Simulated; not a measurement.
# CaRuO: a trial structure relaxed, part 2 of 2

The task: take a trial cell of CaRuO to zero force and stress.

DFT PBE, scalar-relativistic, plane waves, PAW. Earlier steps stand in the parts before.

## (3) Relaxation on the finer mesh

The input, input.yaml:

```yaml
crystal:
  lattice:
    - [3.81734522, 0.0, 0.0]
    - [-1.90867261, 3.30591793, 0.0]
    - [0.0, 0.0, 3.92982568]
  atoms:
    - { symbol: Ca, position: [0.0, 0.0, 0.0] }
    - { symbol: Ru, position: [0.66666667, 0.33333333, 0.5], spin: 1.17 }
    - { symbol: O, position: [0.33333333, 0.66666667, 0.5], spin: 0.12 }
basis:
  ecutwfc: 420
kpoints:
  mp_grid: { grid: [12, 12, 12] }
hamiltonian:
  xc: pbe
scf:
  occupations: { method: gaussian, width: 0.1 }
output:
  forces: true
  stress: true
  eigenvalues: true
  populations: true
  write_density: true
  write_potential: true
  elf: true
  volumetric_format: npy
magnetization:
  spin_polarized: true
relax:
  adjacent_minimum: "off"
  f_tol: 0.01
  max_steps: 80
  cell: { stress_tol: 0.05 }
```

The run is started by

```console
$ dft run input.yaml --threads 1 --pin off --max-ram 2560MiB --backend cpu --events-out ev --progress --plain --runs-dir out
```

The program printed:

```text
Warning: RAYON_NUM_THREADS=1 ignored (pool sized by the plan → 1); use --threads N
Engine: dft, x86_64-unknown-linux-gnu
Pseudopotentials: kind: paw
Pseudopotential: Ca, paw, valence charge 10, recommended cutoff 420 eV (normal), Ca.paw
Pseudopotential: Ru, paw, valence charge 16, recommended cutoff 420 eV (normal), Ru.paw
Pseudopotential: O, paw, valence charge 6, recommended cutoff 420 eV (normal), O.paw
Functional definition: PBE
  parameter kappa = 0.804
  parameter beta = 0.06672455060314922
  exchange = pbe_x(kappa = kappa, mu = beta*pi^2/3)
  correlation = pbe_c(beta = beta)
Crystal: 3 atoms, lattice volume = 49.594 Å³
Basis set: ecut = 420 eV, 961 PW (Γ), exchange–correlation on 54×54×54 points (8 copies of the dense FFT grid, shifted against one another)
Bands: 21, of which v1, the nominal top of the filled ones, is band 16 counted from 1 (15 counted from 0)
Symmetry: 12 space group operations
Space group: P-6m2 (ITA 187), of the structure as read, at distance tolerance 3.7e-5 Å
Magnetic group: BNS 187.209 (UNI 1439), of the structure as read, at distance tolerance 3.7e-5 Å
k-points: 133 of 1728 (time reversal used)
Non-local potential: Ca, projectors of the file, l = 0: 3, l = 1: 2, l = 2: 2
Non-local potential: Ru, projectors of the file, l = 0: 3, l = 1: 2, l = 2: 2, l = 3: 1
Non-local potential: O, projectors of the file, l = 0: 2, l = 1: 2, l = 2: 1
PAW form: soft (Blöchl's): semilocal exchange-correlation on the pseudo side does not see the compensation charge
PAW one-centre angular grid: Ca, 110 points (default); XC on 64 Gauss nodes
PAW one-centre angular grid: Ru, 590 points (default); XC on 64 Gauss nodes
PAW one-centre angular grid: O, 110 points (default); XC on 64 Gauss nodes
Initial density: superposition of atomic densities (chi_scale 0.1, normalization cell, long waves kept (reshape's long-wave potential 0.01 eV rms))
Starting moments: Σ|m| = 1.29 μB on 2 of 3 sites
Initial wavefunctions: pseudopotential atomic-orbital guess
Functional: x = pbe(κ = 0.804, μ = 0.2195149727645171), c = pbe(β = 0.06672455060314922)
SCF iter   1: F=—  HF=-8265.647215 eV  |F-HF|=—  |Δ(HF+E_count)|=         —  Δρ=9.11e-2 (↑9.11e-2 ↓8.83e-2)  dr2=2.52e1  dr2_m=2.35e-2  M=1.147 μB ∫|m|=1.171 μB  β_m=0.30  ethr=3.10e-3  ⟨swp⟩=6.7  Hψ=30887  notcnv=0
Mixer restart at iter 1: flushing history
preconditioner: auto → Kerker (q_TF=auto, 2.536 Å⁻¹)  [metal: Δε(μ)=0.014 eV  Ē_g=5.906 eV  σ=0.100 eV  W_gap=0.08  n_scr=20 (ndim 8)  ℏωp=21.1 eV  f_vac=0.000  D(μ)=3.33/eV (n_scr^D=28)]
spin=Collinear: Kerker preconditioning applied to the charge; magnetization (m = ρ↑ − ρ↓) channel mixes plain (no charge-response kernel on spin).
SCF iter   2: F=—  HF=-8262.091300 eV  |F-HF|=—  |Δ(HF+E_count)|=    3.56e0  Δρ=4.11e-2 (↑3.72e-2 ↓4.11e-2)  dr2=5.83e0  dr2_m=2.16e-2  M=1.162 μB ∫|m|=1.215 μB  β_m=0.41  ethr=3.10e-3  ⟨swp⟩=2.9  Hψ=12889  notcnv=0  defer=115
SCF iter   3: F=—  HF=-8260.661821 eV  |F-HF|=—  |Δ(HF+E_count)|=    1.43e0  Δρ=1.58e-2 (↑1.57e-2 ↓1.58e-2)  dr2=6.42e-1  dr2_m=8.02e-3  M=1.187 μB ∫|m|=1.250 μB  β_m=0.71  ethr=3.10e-3  ⟨swp⟩=2.9  Hψ=11366  notcnv=0  defer=104
SCF iter   4: F=—  HF=-8261.384299 eV  |F-HF|=—  |Δ(HF+E_count)|=   7.22e-1  Δρ=9.91e-3 (↑9.91e-3 ↓7.83e-3)  dr2=2.00e-1  dr2_m=4.75e-3  M=1.259 μB ∫|m|=1.313 μB  β_m=0.68  ethr=2.01e-3  ⟨swp⟩=2.8  Hψ=11665  notcnv=0  defer=100
SCF iter   5: F=—  HF=-8261.360243 eV  |F-HF|=—  |Δ(HF+E_count)|=         —  Δρ=8.58e-3 (↑8.58e-3 ↓5.60e-3)  dr2=4.69e-2  dr2_m=1.64e-2  M=1.412 μB ∫|m|=1.482 μB  β_m=0.68  ethr=6.24e-4  ⟨swp⟩=2.9  Hψ=8816  notcnv=0  defer=102
Mixer restart at iter 5: flushing history
SCF iter   6: F=—  HF=-8261.360632 eV  |F-HF|=—  |Δ(HF+E_count)|=   3.89e-4  Δρ=3.58e-3 (↑3.58e-3 ↓3.39e-3)  dr2=8.81e-3  dr2_m=3.72e-3  M=1.436 μB ∫|m|=1.517 μB  β_m=0.84  ethr=1.47e-4  ⟨swp⟩=2.0  Hψ=8626  notcnv=0  defer=102
SCF iter   7: F=—  HF=-8261.359253 eV  |F-HF|=—  |Δ(HF+E_count)|=   1.38e-3  Δρ=1.04e-3 (↑1.04e-3 ↓7.40e-4)  dr2=1.30e-3  dr2_m=2.17e-4  M=1.453 μB ∫|m|=1.544 μB  β_m=0.88  ethr=2.75e-5  ⟨swp⟩=2.5  Hψ=10934  notcnv=0  defer=96
SCF iter   8: F=—  HF=-8261.359177 eV  |F-HF|=—  |Δ(HF+E_count)|=   7.64e-5  Δρ=2.77e-4 (↑2.77e-4 ↓2.54e-4)  dr2=1.10e-4  dr2_m=1.97e-6  M=1.455 μB ∫|m|=1.551 μB  β_m=0.94  ethr=4.07e-6  ⟨swp⟩=2.1  Hψ=8162  notcnv=0  defer=91
SCF iter   9: F=—  HF=-8261.359308 eV  |F-HF|=—  |Δ(HF+E_count)|=   1.31e-4  Δρ=8.76e-5 (↑7.95e-5 ↓8.76e-5)  dr2=1.58e-5  dr2_m=5.37e-7  M=1.456 μB ∫|m|=1.552 μB  β_m=0.97  ethr=3.45e-7  ⟨swp⟩=2.0  Hψ=8101  notcnv=0  defer=91
SCF iter  10: F=—  HF=-8261.359203 eV  |F-HF|=—  |Δ(HF+E_count)|=   1.05e-4  Δρ=3.17e-5 (↑3.17e-5 ↓3.09e-5)  dr2=2.46e-6  dr2_m=7.52e-8  M=1.456 μB ∫|m|=1.553 μB  β_m=0.98  ethr=4.94e-8  ⟨swp⟩=2.7  Hψ=9179  notcnv=0  defer=91
SCF iter  11: F=—  HF=-8261.359205 eV  |F-HF|=—  |Δ(HF+E_count)|=   1.82e-6  Δρ=1.26e-5 (↑1.19e-5 ↓1.26e-5)  dr2=2.26e-7  dr2_m=2.56e-8  M=1.456 μB ∫|m|=1.553 μB  β_m=0.99  ethr=7.69e-9  ⟨swp⟩=2.5  Hψ=8263  notcnv=0  defer=91
SCF iter  12: F=—  HF=-8261.359205 eV  |F-HF|=—  |Δ(HF+E_count)|=   6.16e-8  Δρ=6.13e-6 (↑4.96e-6 ↓6.13e-6)  dr2=4.62e-8  dr2_m=2.42e-9  M=1.456 μB ∫|m|=1.553 μB  β_m=1.00  ethr=7.05e-10  ⟨swp⟩=2.0  Hψ=7773  notcnv=0  defer=91
iter 13 did not close the SCF: its close was put off until two iterations running show no level that it waits for move by more than its bar (scf_convergence_deferred on its scf_iter line)
SCF iter  13: F=-8261.359205 eV  HF=-8261.359205 eV  |F-HF|=4.18e-9  |Δ(HF+E_count)|=   1.76e-8  Δρ=2.11e-6 (↑2.11e-6 ↓2.00e-6)  dr2=6.83e-9  dr2_m=1.40e-10  M=1.456 μB ∫|m|=1.553 μB  β_m=1.00  ethr=1.44e-10  ⟨swp⟩=7.2  Hψ=33856  notcnv=0
iter 14 did not close the SCF: its close was put off until two iterations running show no level that it waits for move by more than its bar (scf_convergence_deferred on its scf_iter line)
SCF iter  14: F=-8261.359205 eV  HF=-8261.359205 eV  |F-HF|=1.09e-10  |Δ(HF+E_count)|=  7.20e-10  Δρ=3.51e-7 (↑3.51e-7 ↓3.21e-7)  dr2=3.28e-10  dr2_m=6.98e-12  M=1.456 μB ∫|m|=1.553 μB  β_m=1.00  ethr=2.14e-11  ⟨swp⟩=4.3  Hψ=27413  notcnv=0
SCF iter  15: F=-8261.359205 eV  HF=-8261.359205 eV  |F-HF|=9.82e-11  |Δ(HF+E_count)|=  2.00e-11  Δρ=2.58e-7 (↑1.87e-7 ↓2.58e-7)  dr2=1.25e-10  dr2_m=1.03e-12  M=1.456 μB ∫|m|=1.553 μB  ethr=1.02e-12  ⟨swp⟩=3.8  Hψ=23917  notcnv=0
SCF 1 converged in 15 iterations: F = -8261.359205 eV  dr2 = 1.25e-10
relax step   1: F+E_penalty+E_count = -8261.35920486 eV  Δ(F+E_penalty+E_count) = +0.000e0 eV  max|allowed force component| = 7.247e-17 eV/Å  Δτ_max = 0.0000 Å  P = -3.950 GPa  Ω = 49.594 Å³  (15 SCF iters, dr2 threshold 1.00e-7 eV, accepted)
[... from here on, the SCF cycles and remarks between the steps are left out ...]
relax step   2: F+E_penalty+E_count = -8261.46844396 eV  Δ(F+E_penalty+E_count) = -1.092e-1 eV  max|allowed force component| = 9.059e-17 eV/Å  Δτ_max = 0.0000 Å  P = -1.456 GPa  Ω = 48.476 Å³  energy of the carried Pulay correction = +1.516e-3 eV  (9 SCF iters, dr2 threshold 3.00e-7 eV, accepted)
relax step   3: F+E_penalty+E_count = -8261.49850880 eV  Δ(F+E_penalty+E_count) = -3.006e-2 eV  max|allowed force component| = 2.641e-17 eV/Å  Δτ_max = 0.0000 Å  P = +0.827 GPa  Ω = 48.117 Å³  energy of the carried Pulay correction = +1.628e-3 eV  (9 SCF iters, dr2 threshold 3.00e-7 eV, accepted)
relax step   4: F+E_penalty+E_count = -8261.50314985 eV  Δ(F+E_penalty+E_count) = -4.641e-3 eV  max|allowed force component| = 1.889e-17 eV/Å  Δτ_max = 0.0000 Å  P = -0.180 GPa  Ω = 48.369 Å³  energy of the carried Pulay correction = +1.333e-3 eV  (8 SCF iters, dr2 threshold 3.00e-7 eV, accepted)
relax step   5: F+E_penalty+E_count = -8261.50335677 eV  Δ(F+E_penalty+E_count) = -2.069e-4 eV  max|allowed force component| = 6.708e-17 eV/Å  Δτ_max = 0.0000 Å  P = +0.016 GPa  Ω = 48.287 Å³  energy of the carried Pulay correction = +1.466e-3 eV  (7 SCF iters, dr2 threshold 1.64e-7 eV, accepted)
relax step   6: F+E_penalty+E_count = -8261.50683001 eV  Δ(F+E_penalty+E_count) = -3.473e-3 eV  max|allowed force component| = 4.626e-17 eV/Å  Δτ_max = 0.0000 Å  P = +0.132 GPa  Ω = 48.287 Å³  stress off target by 5.09e-1 GPa  SCF on the basis re-selected at this cell (its energy is not comparable with the rows above)  (10 SCF iters)
relax step   7: F+E_penalty+E_count = -8261.50699390 eV  Δ(F+E_penalty+E_count) = -1.639e-4 eV  max|allowed force component| = 1.480e-16 eV/Å  Δτ_max = 0.0000 Å  P = +0.036 GPa  Ω = 48.398 Å³  energy of the carried Pulay correction = -2.170e-4 eV  (7 SCF iters, dr2 threshold 3.00e-7 eV, accepted)
relax step   8: F+E_penalty+E_count = -8261.50694963 eV  Δ(F+E_penalty+E_count) = +4.427e-5 eV  max|allowed force component| = 8.789e-17 eV/Å  Δτ_max = 0.0000 Å  P = +0.000 GPa  Ω = 48.426 Å³  energy of the carried Pulay correction = -2.712e-4 eV  (8 SCF iters, dr2 threshold 1.89e-8 eV, accepted)
relax step   9: F+E_penalty+E_count = -8261.50722224 eV  Δ(F+E_penalty+E_count) = -2.726e-4 eV  max|allowed force component| = 7.556e-17 eV/Å  Δτ_max = 0.0000 Å  P = +0.010 GPa  Ω = 48.426 Å³  stress off target by 2.60e-2 GPa  SCF on the basis re-selected at this cell (its energy is not comparable with the rows above)  (8 SCF iters)
basis re-selected at this cell: Δ(F+E_penalty+E_count) = -2.726e-4 eV, ΔP = +0.010 GPa vs the last step (what re-selecting the basis moved, of the pressure what is left beyond the Pulay correction that the steps carried, after the strain that the cell walked since its last selection, with what the two solves' SCF thresholds leave and, on support functions, any second-order correction that the steps lacked; it is no measure of the basis error at this ecutwfc). This SCF's stress stands 2.60e-2 GPa from its target on what of the cell is left free (relax.cell.stress_tol is 5.00e-2 GPa) and its largest allowed force component is 7.56e-17 eV/Å (relax.f_tol is 1.00e-2 eV/Å): within both
SCF converged after 8 iterations
Magnetization: 0.8868 μB (16.4434 up, 15.5566 down)
Absolute magnetization: 0.9710 μB (∫|ρ↑−ρ↓|, with the PAW one-centre terms)
Spin contamination: 0.0097 ħ² per cell (⟨S²⟩ above its minimum at these occupations)
Per-site moments (μB) at R_I (Å): [(-0.009828677961209611, 1.228271089478071), (0.614009037927118, 0.8671900531558024), (0.08390256791191546, 0.8671900531558024)]
Free energy (F): -8261.507222 eV
Harris-Foulkes:  -8261.507222 eV  (|F-HF|=0.00e0)
Internal energy: -8261.494677 eV  (E = F + TS)
E sigma→0 (E₀):  -8261.500950 eV
Entropy (-TS):   -0.012545 eV (-4.182 meV/atom)
Fermi energy:    12.607809 eV
--- Per-component energies (eV) ---
  E_band       = -292.507092
  E_kinetic    = 970.698501
  E_local      = -2897.457724  (includes V_loc(G=0)·N_el)
  E_nonlocal   = 460.073448
  E_hartree    = 1000.908124
  E_xc         = -400.710862
  E_vxc        = -503.372623  (∫ρ·V_xc dr)
  E_paw        = -4478.661581  (= ΣΔE_a)
  E_vpaw       = -324.267112  (= ΣTr[D̂ρ^β])
  E_aug_tail   = 0.002142  (compensation charges beyond the density's cutoff)
  E_ewald      = -2916.346725
  E_smearing   = -0.012545  (= −TS)
  E_closure    = 0.000000  (closes the sum)
  Σ components = -8261.507222   (vs F -8261.507222, Δ=0.00e0)
--- Forces (eV/Å), atoms counted from 1 ---
  atom   1  Ca     0.00000000     0.00000000    -0.00000000
  atom   2  Ru     0.00000000    -0.00000000    -0.00000000
  atom   3  O      0.00000000    -0.00000000    -0.00000000
  max |Σ_I F_I| component: 5.09e-17 eV/Å
--- Stress (GPa, compression-positive) ---
        0.002727      -0.000000      -0.000000
       -0.000000       0.002727      -0.000000
       -0.000000      -0.000000       0.025965
  P = ⅓ Tr σ = 0.0105 GPa (0.105 kbar)
--- Band table (eV; the first three rows and the last of 266) ---
  k-point 0 ↑: bands = ["-59.8481", "-30.1685", "-30.1685", "-29.4365", "-28.2449", "-9.2902", "-9.2081", "-9.2081", "-7.1655", "5.7753", "5.7753", "7.8916", "8.9611", "11.2413", "11.2413", "11.6658", "14.2305", "14.2305", "15.4378", "15.9674", "15.9674"]
  k-point 1 ↑: bands = ["-59.8481", "-30.1685", "-30.1685", "-29.4380", "-28.2431", "-9.3025", "-9.2080", "-9.2080", "-7.1521", "5.7722", "5.7722", "7.7594", "9.1538", "11.2255", "11.2255", "11.7218", "14.2204", "14.2204", "15.3596", "15.9922", "15.9922"]
  k-point 2 ↑: bands = ["-59.8481", "-30.1684", "-30.1684", "-29.4422", "-28.2384", "-9.3356", "-9.2077", "-9.2077", "-7.1162", "5.7642", "5.7642", "7.5086", "9.5887", "11.1817", "11.1817", "11.8819", "14.1963", "14.1963", "15.1165", "16.0717", "16.0717"]
  k-point 132 ↓: bands = ["-59.2724", "-29.4966", "-29.4815", "-29.0496", "-28.2232", "-9.3902", "-9.3772", "-9.3030", "-6.6710", "6.3782", "7.1365", "7.2770", "10.7629", "10.8169", "11.7921", "12.7383", "12.9471", "13.5343", "15.7164", "16.2378", "16.7327"]
--- Relaxed structure (7 steps of the walk, 7 accepted, 2 SCFs on fresh bases) ---
  F+E_penalty+E_count = -8261.50722224 eV   max|allowed force component| = 7.556e-17 eV/Å   (the final SCF, on the basis selected at the relaxed cell)
  cell:  # Å, volume = 48.4262 Å³
    - [3.641253895476862, -9.775031968720012e-18, -1.9111379174192414e-18]
    - [-1.820626947738431, 3.1534183751120093, 9.555689587096224e-19]
    - [-1.9674507908884433e-18, 2.0256866663171636e-33, 4.21743296997701]
  atoms:
    - { symbol: Ca, position: [1.7570879470229002e-34, -2.484015470939566e-34, -1.5782966324531952e-34] }
    - { symbol: Ru, position: [0.6666666666666667, 0.33333333333333337, 0.5] }
    - { symbol: O, position: [0.33333333333333337, 0.6666666666666667, 0.5] }
--- Löwdin populations: 3 sites ---
  site symbol       q [e]    m [muB]
     0     Ca      8.5033    -0.0210
     1     Ru     16.1906     0.7938
     2      O      6.7880     0.1172
  spilling = 0.016191 (of n_electrons = 32.000000)
```

Run time: 13 min. Hardware: 1 thread of Intel Xeon at 2.50GHz (Skylake/Cascade Lake), shared host; peak memory 0.59 GiB.

Step by step:

```csv
step,E - E(step 1) (eV/cell),largest force component (eV/Å),pressure (GPa),volume (Å³)
1,0.0000,0.0000,-3.95,49.59
2,-0.1092,0.0000,-1.46,48.48
3,-0.1393,0.0000,0.83,48.12
4,-0.1439,0.0000,-0.18,48.37
5,-0.1442,0.0000,0.02,48.29
6,-0.1476,0.0000,0.13,48.29
7,-0.1478,0.0000,0.04,48.40
8,-0.1477,0.0000,0.00,48.43
9,-0.1480,0.0000,0.01,48.43
```

Step 1 is the start. Steps 6, 9 each repeat the geometry before them on a plane-wave basis chosen anew, so the energy can jump there without any move.

|  | before | after | change |
| --- | --- | --- | --- |
| a (Å) | 3.817 | 3.641 | -4.6 % |
| b (Å) | 3.817 | 3.641 | -4.6 % |
| c (Å) | 3.930 | 4.217 | +7.3 % |
| volume (Å³/atom) | 16.53 | 16.14 | -2.4 % |
| shortest distance (Å) | 2.204 | 2.102 | -4.6 % |
| space group (0.01 Å) | P-6m2 | P-6m2 | same |

Forces and stress were held to the start's 12 operations: a distortion of lower symmetry was not tested.

By site:

| atom | moment in the atom's sphere (μB) | Löwdin electrons |
| --- | --- | --- |
| Ca1 | -0.01 | 8.50 |
| Ru2 | 0.61 | 16.19 |
| O3 | 0.08 | 6.79 |

The Löwdin counts miss 0.52 of the 32 electrons, which the atomic orbitals do not span, so they are no charges.

Density in a lattice plane of the grid's cell (edges 3.64 and 3.64 Å, at 0.500 of the third edge), which holds Ru and O.

Values in e/Å³, 12 rows by 12 columns:
```
 0.09  0.10  0.15  0.28  0.58  0.93  0.89  0.55  0.27  0.14  0.10  0.09
 0.11  0.15  0.29  0.79  1.90  2.71  1.82  0.72  0.28  0.14  0.12  0.11
 0.18  0.28  0.79  2.72  5.34  5.38  2.60  0.72  0.28  0.18  0.18  0.18
 0.32  0.58  1.90  5.34  7.21  5.37  1.99  0.56  0.35  0.41  0.48  0.39
 0.53  0.93  2.71  5.38  5.37  2.73  0.96  0.55  0.99  1.71  1.70  0.95
 0.64  0.89  1.82  2.60  1.99  0.96  0.79  1.94  4.41  5.60  4.27  1.80
 0.53  0.55  0.72  0.72  0.56  0.55  1.94  5.77  8.79  8.83  5.73  1.91
 0.32  0.27  0.28  0.28  0.35  0.99  4.41  8.79 10.00  8.71  4.33  1.08
 0.18  0.14  0.14  0.18  0.41  1.71  5.60  8.83  8.71  5.72  1.86  0.43
 0.11  0.10  0.12  0.18  0.48  1.70  4.27  5.73  4.33  1.86  0.51  0.19
 0.09  0.09  0.11  0.18  0.39  0.95  1.80  1.91  1.08  0.43  0.19  0.12
 0.08  0.09  0.11  0.18  0.32  0.53  0.64  0.53  0.32  0.18  0.11  0.09
```
Columns run along the first of these edges and rows up along the second, over one cell in 12 and 12 even steps from the bottom left corner. Atoms in the plane (fractional): Ru at (0.67, 0.33), O at (0.33, 0.67).

ELF in the same plane.

Ten even steps from '0' (0.12) to '9' (0.80):
```
110000012233332110000011
100001346788875421000011
000124689999997531000000
001257999999998531000000
002479987678997420000000
013799853368986210000000
015899643479973100011100
026999655799741012333210
037999888997411245665421
036999999863124577777631
025899987521246776777641
014677653102467644577631
012344310014676312577520
001111000035775224676310
000000000146776556764200
000000000246777777642000
000000000245777765310000
111000000123455431000000
111100000001121100000001
111000000000000000000011
```
Columns run along the first of these edges and rows up along the second, over one cell in 24 and 20 even steps from the bottom left corner. Atoms in the plane (fractional): Ru at (0.67, 0.33), O at (0.33, 0.67).

Both are smooth fields of the valence electrons: close to the nuclei they are not physical.

Spin density (up less down) in a lattice plane of the grid's cell (edges 3.64 and 3.64 Å, at 0.500 of the third edge), which holds Ru and O.

Values in e/Å³, 12 rows by 12 columns:
```
0.00 0.00 0.00 0.01 0.01 0.00 0.00 0.01 0.01 0.01 0.00 0.00
0.01 0.00 0.00 0.00 0.01 0.01 0.01 0.00 0.00 0.00 0.01 0.01
0.02 0.01 0.00 0.02 0.06 0.06 0.02 0.00 0.01 0.02 0.03 0.03
0.03 0.01 0.01 0.06 0.13 0.06 0.01 0.01 0.03 0.07 0.08 0.06
0.04 0.00 0.01 0.06 0.06 0.01 0.00 0.04 0.12 0.18 0.18 0.11
0.04 0.00 0.01 0.02 0.01 0.00 0.05 0.18 0.32 0.34 0.32 0.17
0.04 0.01 0.00 0.00 0.01 0.04 0.18 0.42 0.47 0.47 0.42 0.18
0.03 0.01 0.00 0.01 0.03 0.12 0.32 0.47 0.48 0.46 0.32 0.12
0.02 0.01 0.00 0.02 0.07 0.18 0.34 0.47 0.46 0.34 0.19 0.07
0.01 0.00 0.01 0.03 0.08 0.18 0.32 0.42 0.32 0.19 0.08 0.03
0.00 0.00 0.01 0.03 0.06 0.11 0.17 0.18 0.12 0.07 0.03 0.01
0.00 0.00 0.01 0.02 0.03 0.04 0.04 0.04 0.03 0.02 0.01 0.00
```
Columns run along the first of these edges and rows up along the second, over one cell in 12 and 12 even steps from the bottom left corner. Atoms in the plane (fractional): Ru at (0.67, 0.33), O at (0.33, 0.67).

Outside the cores ELF peaks at 0.84 in the shell around O, 0.6 Å from O.

## (4) What came out

The summary covers parts 1 to 2. Changes of volume or cell count from the first structure of part 1.

```
                                                              quantity                                                                       value
                                symmetry at the end (tolerance 0.05 Å)                                                 space group P-6m2 (No. 187)
                                                     conventional cell  a = 3.641 Å, b = 3.641 Å, c = 4.217 Å, α = 90.00°, β = 90.00°, γ = 120.00°
                                                                volume                                                               16.14 Å³/atom
energy over the elements (uncorrected; H, N, O, F and Cl as molecules)                                                               -0.33 eV/atom
                                                       gap on the mesh                                                                none (metal)
                                                          total moment                                                                0.89 μB/cell
```

**Reading.** The space group P-6m2 (No. 187) is kept, and the volume per atom shrinks by 2.4 % from the first guess. It lies below the elements, which doesn't yet make it stable: competing phases were not computed in this session. No finished test with a distortion of lower symmetry is shown, so the end may be a saddle point. Other magnetic orders were not searched.
